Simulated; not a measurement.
# CdGa2Te4: a trial structure relaxed, part 4 of 4

Aim: relax CdGa2Te4 from this start, structure reported for this formula (I-4, No. 82), and see where it ends.

DFT PBE, scalar-relativistic, plane waves, PAW. Earlier steps stand in the parts before.

## (5) Changing settings: basis.precision f64, eigensolver.kind davidson

input.yaml

```yaml
crystal:
  lattice:
    - [-3.1333756126, 3.1333756126, 6.0040077529]
    - [3.1333756126, -3.1333756126, 6.0040077529]
    - [3.1333756126, 3.1333756126, -6.0040077529]
  atoms:
    - { symbol: Cd, position: [0.0, 0.0, 0.0] }
    - { symbol: Ga, position: [0.75, 0.25, 0.5] }
    - { symbol: Ga, position: [0.5, 0.5, 0.0] }
    - { symbol: Te, position: [0.3908630236, 0.4126172566, 0.5275629782] }
    - { symbol: Te, position: [0.5873827434, 0.1149457217, 0.978245767] }
    - { symbol: Te, position: [0.8850542783, 0.8633000453, 0.4724370218] }
    - { symbol: Te, position: [0.1366999547, 0.6091369764, 0.021754233] }
basis:
  ecutwfc: 420
  precision: f64
kpoints:
  mp_grid: { grid: [6, 6, 6] }
hamiltonian:
  xc: pbe
scf:
  occupations: { method: gaussian, width: 0.02 }
  eigensolver: { kind: davidson }
output:
  forces: true
  eigenvalues: true
  stress: true
```

On the command line:

```
dft run input.yaml --threads 1 --pin off --max-ram 2560MiB --backend cpu --events-out ev --progress --plain --runs-dir out
```

Output:

```text
Warning: RAYON_NUM_THREADS=1 ignored (pool sized by the plan → 1); use --threads N
Engine: dft, aarch64-unknown-linux-gnu
Pseudopotentials: kind: paw
Pseudopotential: Cd, paw, valence charge 20, recommended cutoff 420 eV (normal), Cd.paw
Pseudopotential: Ga, paw, valence charge 13, recommended cutoff 420 eV (normal), Ga.paw
Pseudopotential: Te, paw, valence charge 16, recommended cutoff 420 eV (normal), Te.paw
Functional definition: PBE
  parameter kappa = 0.804
  parameter beta = 0.06672455060314922
  exchange = pbe_x(kappa = kappa, mu = beta*pi^2/3)
  correlation = pbe_c(beta = beta)
Crystal: 7 atoms, lattice volume = 235.790 Å³
Basis set: ecut = 420 eV, 4621 PW (Γ), exchange–correlation on 100×100×100 points (8 copies of the dense FFT grid, shifted against one another)
Bands: 66, of which v1, the nominal top of the filled ones, is band 55 counted from 1 (54 counted from 0)
Symmetry: 4 space group operations
Space group: I-4 (ITA 82), of the structure as read, at distance tolerance 6.2e-5 Å
k-points: 36 of 216 (time reversal used)
Non-local potential: Cd, projectors of the file, l = 0: 3, l = 1: 2, l = 2: 2, l = 3: 1
Non-local potential: Ga, projectors of the file, l = 0: 2, l = 1: 2, l = 2: 3, l = 3: 1
Non-local potential: Te, projectors of the file, l = 0: 2, l = 1: 2, l = 2: 2, l = 3: 2
PAW form: soft (Blöchl's): semilocal exchange-correlation on the pseudo side does not see the compensation charge
PAW one-centre angular grid: Cd, 590 points (default); XC on 64 Gauss nodes
PAW one-centre angular grid: Ga, 590 points (default); XC on 64 Gauss nodes
PAW one-centre angular grid: Te, 590 points (default); XC on 64 Gauss nodes
Initial density: superposition of atomic densities (neutral atoms: chi_scale 0, normalization atom), corrected by the library's trained network
Initial wavefunctions: pseudopotential atomic-orbital guess
Functional: x = pbe(κ = 0.804, μ = 0.2195149727645171), c = pbe(β = 0.06672455060314922)
SCF iter   1: F=—  HF=-43743.000980 eV  |F-HF|=—  |Δ(HF+E_count)|=         —  Δρ=7.88e-4  dr2=1.89e-3  ethr=1.77e-3  ⟨swp⟩=8.2  Hψ=9678  notcnv=0
preconditioner: auto → Resta (q_TF=auto, 2.403 Å⁻¹)  ε∞=3.4  [insulator: Δε(μ)=1.052 eV  Ē_g=12.403 eV  σ=0.020 eV  W_gap=1.00  n_scr=60 (ndim 8)  ℏωp=19.0 eV  f_vac=0.110  D(μ)=0.00/eV (n_scr^D=0)  ε∞_Penn≈3.4]
SCF iter   2: F=—  HF=-43743.003096 eV  |F-HF|=—  |Δ(HF+E_count)|=   2.12e-3  Δρ=4.36e-4  dr2=4.45e-4  ethr=1.71e-6  ⟨swp⟩=5.8  Hψ=7570  notcnv=0  defer=39
iter 3 solved again at ethr=3.79e-8 eV; its pass at ethr=4.05e-7 eV (dr2=4.16e-5 eV) is discarded
SCF iter   3: F=—  HF=-43743.003521 eV  |F-HF|=—  |Δ(HF+E_count)|=   4.25e-4  Δρ=1.28e-4  dr2=4.14e-5  ethr=3.79e-8  ⟨swp⟩=3.0  Hψ=9382  notcnv=0
automatic band count: iteration 3 solves 62 bands in place of 66: the levels show a gap, and the empty bands left out lie too high to hold charge; the band table lists the bands solved (type scf.n_extra_bands for more)
SCF iter   4: F=—  HF=-43743.003539 eV  |F-HF|=—  |Δ(HF+E_count)|=   1.84e-5  Δρ=5.33e-5  dr2=9.03e-6  ethr=3.76e-8  ⟨swp⟩=4.0  Hψ=5515  notcnv=0
SCF iter   5: F=—  HF=-43743.003544 eV  |F-HF|=—  |Δ(HF+E_count)|=   4.76e-6  Δρ=1.80e-5  dr2=1.04e-6  ethr=8.21e-9  ⟨swp⟩=4.0  Hψ=5412  notcnv=0
SCF iter   6: F=—  HF=-43743.003546 eV  |F-HF|=—  |Δ(HF+E_count)|=   1.49e-6  Δρ=7.56e-6  dr2=1.63e-7  ethr=9.46e-10  ⟨swp⟩=3.0  Hψ=4813  notcnv=0
SCF iter   7: F=-43743.003546 eV  HF=-43743.003546 eV  |F-HF|=2.31e-9  |Δ(HF+E_count)|=   3.03e-7  Δρ=2.92e-6  dr2=1.96e-8  ethr=1.48e-10  ⟨swp⟩=3.4  Hψ=5467  notcnv=0
SCF 1 converged in 7 iterations: F = -43743.003546 eV  dr2 = 1.96e-8
  Residual-converged pass: ⟨swp⟩=3.7  Hψ=5262  notcnv=0  max |occ|·‖R‖ = 6.6e-6 eV (tolerance 6.7e-6 eV)  dr2=2.09e-8  dr2_onsite=5.58e-9  max |Δocc| = 1.8e-307
SCF converged after 7 iterations
Free energy (F): -43743.003546 eV
Harris-Foulkes:  -43743.003546 eV  (|F-HF|=2.31e-9)
Internal energy: -43743.003546 eV  (E = F + TS)
E sigma→0 (E₀):  -43743.003546 eV
Fermi energy:    6.979131 eV
--- Per-component energies (eV) ---
  E_band       = -1833.419573
  E_kinetic    = 1453.952611
  E_local      = -14329.854117  (includes V_loc(G=0)·N_el)
  E_nonlocal   = -357.363014
  E_hartree    = 7517.660191
  E_xc         = -809.057682
  E_vxc        = -749.969179  (∫ρ·V_xc dr)
  E_paw        = -26711.934884  (= ΣΔE_a)
  E_vpaw       = -2885.509286  (= ΣTr[D̂ρ^β])
  E_aug_tail   = -0.000985  (compensation charges beyond the density's cutoff)
  E_ewald      = -10506.405665
  E_smearing   = -0.000000  (= −TS)
  E_closure    = 0.000000  (closes the sum)
  Σ components = -43743.003546   (vs F -43743.003546, Δ=0.00e0)
--- Forces (eV/Å), atoms counted from 1 ---
  atom   1  Cd     0.00000000    -0.00000000     0.00000000
  atom   2  Ga    -0.00000000    -0.00000000     0.00000000
  atom   3  Ga     0.00000000     0.00000000     0.00000000
  atom   4  Te    -0.00057504     0.00029465     0.00191915
  atom   5  Te     0.00029465     0.00057504    -0.00191915
  atom   6  Te     0.00057504    -0.00029465     0.00191915
  atom   7  Te    -0.00029465    -0.00057504    -0.00191915
  max |Σ_I F_I| component: 1.69e-17 eV/Å
--- Stress (GPa, compression-positive) ---
        0.000437      -0.000000      -0.000000
        0.000000       0.000437      -0.000000
       -0.000000      -0.000000       0.004216
  P = ⅓ Tr σ = 0.0017 GPa (0.017 kbar)
--- Band table (eV; the first three rows and the last of 36) ---
  k-point 0: bands = ["-95.6176", "-56.6877", "-56.6737", "-56.6737", "-29.7008", "-29.7007", "-29.7005", "-29.7005", "-29.6999", "-29.6998", "-29.6988", "-29.6988", "-29.6298", "-29.6291", "-29.6291", "-29.6291", "-29.5981", "-29.5977", "-29.5972", "-29.5972", "-29.5835", "-29.5830", "-29.5828", "-29.5828", "-8.2536", "-8.2347", "-8.2347", "-8.1921", "-8.1921", "-8.1897", "-8.1846", "-8.1770", "-8.1498", "-8.1463", "-5.1195", "-3.7849", "-3.7849", "-3.7164", "-1.5452", "-1.5154", "-1.4656", "-1.4656", "-1.4638", "0.0545", "1.4998", "3.2153", "3.3166", "3.6213", "3.6213", "4.2319", "4.7746", "4.7746", "6.3263", "6.4520", "6.4520", "7.5060", "8.3076", "8.9734", "10.1510", "10.3812", "10.3812", "10.5883"]
  k-point 1: bands = ["-95.6176", "-56.6877", "-56.6737", "-56.6737", "-29.7007", "-29.7006", "-29.7005", "-29.7004", "-29.6998", "-29.6997", "-29.6989", "-29.6989", "-29.6297", "-29.6292", "-29.6291", "-29.6291", "-29.5981", "-29.5977", "-29.5973", "-29.5973", "-29.5834", "-29.5830", "-29.5829", "-29.5829", "-8.2549", "-8.2337", "-8.2326", "-8.1954", "-8.1942", "-8.1877", "-8.1844", "-8.1767", "-8.1498", "-8.1461", "-5.0023", "-3.8830", "-3.8543", "-3.7262", "-1.5399", "-1.5156", "-1.5125", "-1.4743", "-1.4573", "0.1699", "1.4705", "3.0123", "3.4065", "3.6211", "3.9667", "4.2345", "4.8739", "5.0115", "5.4141", "6.0581", "6.3842", "8.2998", "8.5576", "9.5297", "9.7212", "10.4133", "10.6700", "10.9155"]
  k-point 2: bands = ["-95.6176", "-56.6877", "-56.6737", "-56.6737", "-29.7007", "-29.7005", "-29.7004", "-29.7002", "-29.6998", "-29.6996", "-29.6992", "-29.6991", "-29.6296", "-29.6293", "-29.6292", "-29.6291", "-29.5980", "-29.5976", "-29.5974", "-29.5973", "-29.5833", "-29.5831", "-29.5829", "-29.5829", "-8.2573", "-8.2315", "-8.2272", "-8.2019", "-8.1975", "-8.1861", "-8.1840", "-8.1762", "-8.1498", "-8.1458", "-4.6983", "-4.0895", "-3.9615", "-3.8135", "-1.5611", "-1.5302", "-1.5087", "-1.4936", "-1.4658", "0.4154", "1.1921", "2.6085", "3.3814", "3.8347", "4.4356", "4.6335", "4.9191", "5.1788", "5.3841", "5.8489", "6.1928", "8.3136", "8.5136", "9.1899", "10.3780", "10.6348", "10.7620", "10.9455"]
  k-point 35: bands = ["-95.6176", "-56.6877", "-56.6737", "-56.6737", "-29.7010", "-29.7010", "-29.7004", "-29.7004", "-29.6999", "-29.6993", "-29.6988", "-29.6988", "-29.6298", "-29.6291", "-29.6291", "-29.6291", "-29.5983", "-29.5976", "-29.5972", "-29.5972", "-29.5837", "-29.5828", "-29.5828", "-29.5827", "-8.2498", "-8.2366", "-8.2366", "-8.1939", "-8.1896", "-8.1896", "-8.1869", "-8.1763", "-8.1494", "-8.1465", "-4.6189", "-4.4230", "-3.7938", "-3.7938", "-1.5938", "-1.5327", "-1.5121", "-1.4917", "-1.4917", "0.8131", "0.9893", "3.1789", "4.0622", "4.0622", "4.1345", "4.8935", "4.9093", "5.1961", "5.1961", "5.6146", "5.6146", "7.8437", "7.9521", "8.9144", "8.9144", "9.0105", "9.6387", "10.4722"]
```

Wall time 91 s (1 thread of Arm Neoverse V2, shared host); peak memory 0.64 GiB.

```csv
run,ending,energy change,pressure (GPa),gap (eV),force (eV/Å),cycles,time
step 4,converged,0,0.0,1.05,0.00,-,3.8 min
variant,converged,0.0 meV/atom,0.0,1.05,0.00,7,91 s
```

The changed arithmetic precision and solver doesn't alter the result here (within 0.5 meV/atom).

## (6) Results

What follows sums up all 4 parts. Changes of volume or cell count from the first structure of part 1.

Formation energies count from the elements, computed with the same settings in runs not shown here.

```
                          quantity                                                                       value
               cell (conventional)  a = 6.267 Å, b = 6.267 Å, c = 12.008 Å, α = 90.00°, β = 90.00°, γ = 90.00°
                       space group                                                                I-4 (No. 82)
                            volume                                                               33.68 Å³/atom
                   gap on the mesh                                                                     1.05 eV
formation energy from the elements                                                              -0.383 eV/atom
```

**Reading.** The space group stayed I-4, and from the first guess the volume went from 31.32 to 33.68 Å³/atom. With -0.38 eV/atom it lies under the elements, which doesn't yet make it stable against other compounds of them. Spin-orbit coupling is left out, which matters for the bands of Te.

The gaps are Kohn-Sham values of a semilocal functional, not quasiparticle or optical gaps. Such gaps usually fall short of the measured ones; spin-orbit coupling, left out here, narrows gaps with Te, so the two errors partly cancel.
